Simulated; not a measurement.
# AlCu3: random displacements

Aim: for AlCu3, see what random moves of the atoms cost.

Computed with an electronic-structure code (DFT PBEsol, scalar-relativistic, plane waves, PAW, unless a step's input says otherwise).

## (1) The starting structure

It takes space group Pm-3m (No. 221, cubic). The conventional cell has a = 3.632 Å, b = 3.632 Å, c = 3.632 Å, α = 90.00°, β = 90.00°, γ = 90.00°. Al (site symmetry m-3m) has 12 Cu at 2.57 Å in its first shell of neighbours. Cu (site symmetry 4/mmm) has 4 Al at 2.57 Å and 8 Cu at 2.57 Å in its first shell of neighbours.

Structure file:

```cif
data_structure
_symmetry_space_group_name_H-M 'Pm-3m'
_symmetry_Int_Tables_number 221
_cell_length_a 3.6319
_cell_length_b 3.6319
_cell_length_c 3.6319
_cell_angle_alpha 90.000
_cell_angle_beta 90.000
_cell_angle_gamma 90.000
_cell_volume 47.91
loop_
_atom_site_label
_atom_site_type_symbol
_atom_site_symmetry_multiplicity
_atom_site_Wyckoff_symbol
_atom_site_fract_x
_atom_site_fract_y
_atom_site_fract_z
_atom_site_occupancy
Al1 Al 1 a 0.00000 0.00000 0.00000 1
Cu1 Cu 3 c 0.50000 0.50000 0.00000 1
```

It goes back to an entry of the Materials Project, which need not be the stable form.

This cell was relaxed beforehand with the same method: volume 11.98 Å³/atom, gap on the mesh none (metal).

## (2) The reference cell

The reference gives a free energy of -20291.6373 eV, pressure 0.04 GPa, largest force 0.000 eV/Å and gap on the mesh none (metal). It was computed beforehand with the settings of the runs below.

## (3) Setting up random displacements

All atoms are moved at random with no net shift, in some cells together with a random strain.

## (4) rms move = 0.029 Å

input.yaml

```yaml
crystal:
  lattice:
    - [3.6318704092, 0.0, 0.0]
    - [0.0, 3.6318704092, 0.0]
    - [0.0, 0.0, 3.6318704092]
  atoms:
    - { symbol: Al, position: [0.0064128541, 0.0059655509, 0.0016760214] }
    - { symbol: Cu, position: [0.500459288, 0.5048248685, -0.0002611085] }
    - { symbol: Cu, position: [0.5004425591, -0.0031257903, 0.4961768377] }
    - { symbol: Cu, position: [-0.0073147012, 0.492335371, 0.5024082494] }
basis:
  ecutwfc: 420
kpoints:
  mp_grid: { grid: [14, 14, 14] }
hamiltonian:
  xc: pbesol
scf:
  occupations: { method: gaussian, width: 0.15 }
output:
  forces: true
  stress: true
  eigenvalues: true
```

Started as:

```console
dft run input.yaml --threads 2 --pin off --max-ram 5120MiB --backend cpu --events-out ev --progress --plain --runs-dir out
```

Standard output (excerpt; [...] marks lines left out):

```text
Warning: RAYON_NUM_THREADS=2 ignored (pool sized by the plan → 2); use --threads N
[...]
Pseudopotentials: kind: paw
Pseudopotential: Al, paw, valence charge 3, recommended cutoff 420 eV (normal), Al.paw
Pseudopotential: Cu, paw, valence charge 19, recommended cutoff 420 eV (normal), Cu.paw
Functional definition: PBEsol
[...]
Crystal: 4 atoms, lattice volume = 47.906 Å³
Basis set: ecut = 420 eV, 925 PW (Γ), exchange–correlation on 50×50×50 points (8 copies of the dense FFT grid, shifted against one another)
Bands: 36, of which v1, the nominal top of the filled ones, is band 30 counted from 1 (29 counted from 0)
Symmetry: 1 space group operations
Space group: P1 (ITA 1), of the structure as read, at distance tolerance 3.6e-5 Å
k-points: 1376 of 2744 (time reversal used)
[...]
SCF iter   1: F=—  HF=-20291.636415 eV  |F-HF|=—  |Δ(HF+E_count)|=         —  Δρ=1.36e-2  dr2=4.39e-2  ethr=1.77e-3  ⟨swp⟩=5.1  Hψ=172253  notcnv=0  defer=112
[...]
SCF iter   7: F=-20291.625562 eV  HF=-20291.625562 eV  |F-HF|=1.16e-8  |Δ(HF+E_count)|=   2.72e-7  Δρ=4.79e-6  dr2=1.03e-8  ethr=1.67e-10  ⟨swp⟩=7.2  Hψ=226201  notcnv=0
[...]
SCF converged after 7 iterations
Free energy (F): -20291.625562 eV
[...]
E sigma→0 (E₀):  -20291.618544 eV
Entropy (-TS):   -0.014035 eV (-3.509 meV/atom)
Fermi energy:    15.415571 eV
[...]
--- Forces (eV/Å), atoms counted from 1 ---
  atom   1  Al    -0.16608500    -0.19758476    -0.06277302
  atom   2  Cu    -0.01474686    -0.06976529    -0.00853320
  atom   3  Cu    -0.01455282     0.04916374     0.10766417
  atom   4  Cu     0.19538364     0.21818735    -0.03635827
[...]
--- Stress (GPa, compression-positive) ---
        0.119769       0.008647       0.013699
        0.008647       0.165855       0.019983
        0.013699       0.019983       0.223276
  P = ⅓ Tr σ = 0.1696 GPa (1.696 kbar)
--- Band table (eV; the first three rows and the last of 1376) ---
[...]
```

It took 63 s on 2 threads of Intel Xeon 6975P-C (Granite Rapids), shared host; peak memory 1.8 GiB.

## (5) rms move = 0.107 Å

input.yaml

```yaml
crystal:
  lattice:
    - [3.7101351817, 0.0907352759, -0.0280604441]
    - [0.0907352759, 3.4848567286, -0.1003815307]
    - [-0.0280604441, -0.1003815307, 3.6503861036]
  atoms:
    - { symbol: Al, position: [0.0035361402, 0.0124132027, -0.0327454865] }
    - { symbol: Cu, position: [0.5021795414, 0.4737472083, 0.0273721188] }
    - { symbol: Cu, position: [0.4941942796, 0.0060766902, 0.520675265] }
    - { symbol: Cu, position: [9.00388e-05, 0.5077628987, 0.4846981026] }
basis:
  ecutwfc: 420
kpoints:
  mp_grid: { grid: [14, 14, 14] }
hamiltonian:
  xc: pbesol
scf:
  occupations: { method: gaussian, width: 0.15 }
output:
  forces: true
  stress: true
  eigenvalues: true
```

Started as:

```console
dft run input.yaml --threads 2 --pin off --max-ram 5120MiB --backend cpu --events-out ev --progress --plain --runs-dir out
```

Standard output (excerpt; [...] marks lines left out):

```text
Warning: RAYON_NUM_THREADS=2 ignored (pool sized by the plan → 2); use --threads N
[...]
[... 4 set-up lines as earlier in the session ...]
[...]
Crystal: 4 atoms, lattice volume = 47.127 Å³
Basis set: ecut = 420 eV, 919 PW (Γ), exchange–correlation on 50×48×50 points (8 copies of the dense FFT grid, shifted against one another)
Bands: 36, of which v1, the nominal top of the filled ones, is band 30 counted from 1 (29 counted from 0)
[... 2 set-up lines as earlier in the session ...]
k-points: 1376 of 2744 (time reversal used)
[...]
SCF iter   1: F=—  HF=-20291.377256 eV  |F-HF|=—  |Δ(HF+E_count)|=         —  Δρ=1.39e-2  dr2=4.53e-2  ethr=1.77e-3  ⟨swp⟩=5.1  Hψ=173971  notcnv=0  defer=76
[...]
SCF iter   8: F=-20291.366071 eV  HF=-20291.366071 eV  |F-HF|=1.64e-9  |Δ(HF+E_count)|=   1.24e-8  Δρ=2.79e-6  dr2=3.14e-9  ethr=1.67e-10  ⟨swp⟩=7.2  Hψ=201016  notcnv=0
[...]
SCF converged after 8 iterations
Free energy (F): -20291.366071 eV
[...]
E sigma→0 (E₀):  -20291.360101 eV
Entropy (-TS):   -0.011939 eV (-2.985 meV/atom)
Fermi energy:    15.743215 eV
[...]
--- Forces (eV/Å), atoms counted from 1 ---
  atom   1  Al     0.06443126    -0.47496690     0.88271933
  atom   2  Cu    -0.18551411     0.89288388    -0.38727860
  atom   3  Cu     0.13288069    -0.39092603    -0.61633456
  atom   4  Cu    -0.01180692    -0.02698873     0.12089728
[...]
--- Stress (GPa, compression-positive) ---
        4.913911      -5.027812       1.045158
       -5.027812       5.702402       6.666212
        1.045158       6.666213       5.697403
  P = ⅓ Tr σ = 5.4379 GPa (54.379 kbar)
--- Band table (eV; the first three rows and the last of 1376) ---
[...]
```

Run time: 75 s. Hardware: 2 threads of Intel Xeon 6975P-C (Granite Rapids), shared host; peak memory 1.8 GiB.

## (6) rms move = 0.248 Å

input.yaml

```yaml
crystal:
  lattice:
    - [3.8149806266, -0.1347233877, -0.1036917776]
    - [-0.1347233877, 3.5860308868, 0.3210461964]
    - [-0.1036917776, 0.3210461964, 3.866426273]
  atoms:
    - { symbol: Al, position: [-0.0611908044, 0.0444655844, -0.0391359926] }
    - { symbol: Cu, position: [0.477621126, 0.4493229552, 0.0082907611] }
    - { symbol: Cu, position: [0.5800394682, -0.0070460302, 0.5399846151] }
    - { symbol: Cu, position: [0.0035302102, 0.5132574907, 0.4908606164] }
basis:
  ecutwfc: 420
kpoints:
  mp_grid: { grid: [14, 14, 14] }
hamiltonian:
  xc: pbesol
scf:
  occupations: { method: gaussian, width: 0.15 }
output:
  forces: true
  stress: true
  eigenvalues: true
```

Started as:

```console
dft run input.yaml --threads 2 --pin off --max-ram 5120MiB --backend cpu --events-out ev --progress --plain --runs-dir out
```

Standard output (excerpt; [...] marks lines left out):

```text
Warning: RAYON_NUM_THREADS=2 ignored (pool sized by the plan → 2); use --threads N
[...]
[... 4 set-up lines as earlier in the session ...]
[...]
Crystal: 4 atoms, lattice volume = 52.402 Å³
Basis set: ecut = 420 eV, 1023 PW (Γ), exchange–correlation on 54×50×54 points (8 copies of the dense FFT grid, shifted against one another)
Bands: 36, of which v1, the nominal top of the filled ones, is band 30 counted from 1 (29 counted from 0)
[... 1 set-up line as earlier in the session ...]
Space group: P1 (ITA 1), of the structure as read, at distance tolerance 3.7e-5 Å
k-points: 1376 of 2744 (time reversal used)
[...]
SCF iter   1: F=—  HF=-20290.107976 eV  |F-HF|=—  |Δ(HF+E_count)|=         —  Δρ=1.62e-2  dr2=7.28e-2  ethr=1.77e-3  ⟨swp⟩=5.3  Hψ=180104  notcnv=0  defer=11
[...]
SCF iter   8: F=-20290.091566 eV  HF=-20290.091566 eV  |F-HF|=1.26e-8  |Δ(HF+E_count)|=   8.25e-8  Δρ=4.15e-6  dr2=1.64e-8  ethr=1.67e-10  ⟨swp⟩=6.9  Hψ=209709  notcnv=0
[...]
SCF converged after 8 iterations
Free energy (F): -20290.091566 eV
[...]
E sigma→0 (E₀):  -20290.084274 eV
Entropy (-TS):   -0.014583 eV (-3.646 meV/atom)
Fermi energy:    13.734822 eV
[...]
--- Forces (eV/Å), atoms counted from 1 ---
  atom   1  Al     2.23358424    -1.13632888     3.06248606
  atom   2  Cu    -0.20207535     0.83572685     0.01479099
  atom   3  Cu    -2.71769809    -0.58031533    -2.22764773
  atom   4  Cu     0.68617960     0.88092134    -0.84964334
[...]
--- Stress (GPa, compression-positive) ---
        1.081809       4.636930       9.123733
        4.636931       0.411106     -10.384097
        9.123733     -10.384097       6.578254
  P = ⅓ Tr σ = 2.6904 GPa (26.904 kbar)
--- Band table (eV; the first three rows and the last of 1376) ---
[...]
```

It took 68 s on 2 threads of Intel Xeon 6975P-C (Granite Rapids), shared host; peak memory 1.9 GiB.

## (7) All points together

Collected from the runs (energy zero: the undisturbed cell):

```tsv
rms move (Å)	ΔE (meV/atom)	largest force (eV/Å)	shortest distance (Å)	pressure (GPa)
0.000	0.0	0.00	2.57	0.0
0.029	2.9	0.30	2.53	0.2
0.107	67.8	1.00	2.40	5.4
0.248	386.4	3.96	2.10	2.7
```

## (8) Results

| quantity | value |
| --- | --- |
| costliest cell | 386.4 meV/atom at an rms move of 0.248 Å |

**Reading.** The cost runs from 2.9 to 386.4 meV/atom. Energy over the square of the rms move lies between 3.6 and 6.3 eV/Å² per atom; a harmonic solid under isotropic random moves would keep it roughly constant, while strain and close contacts change it.
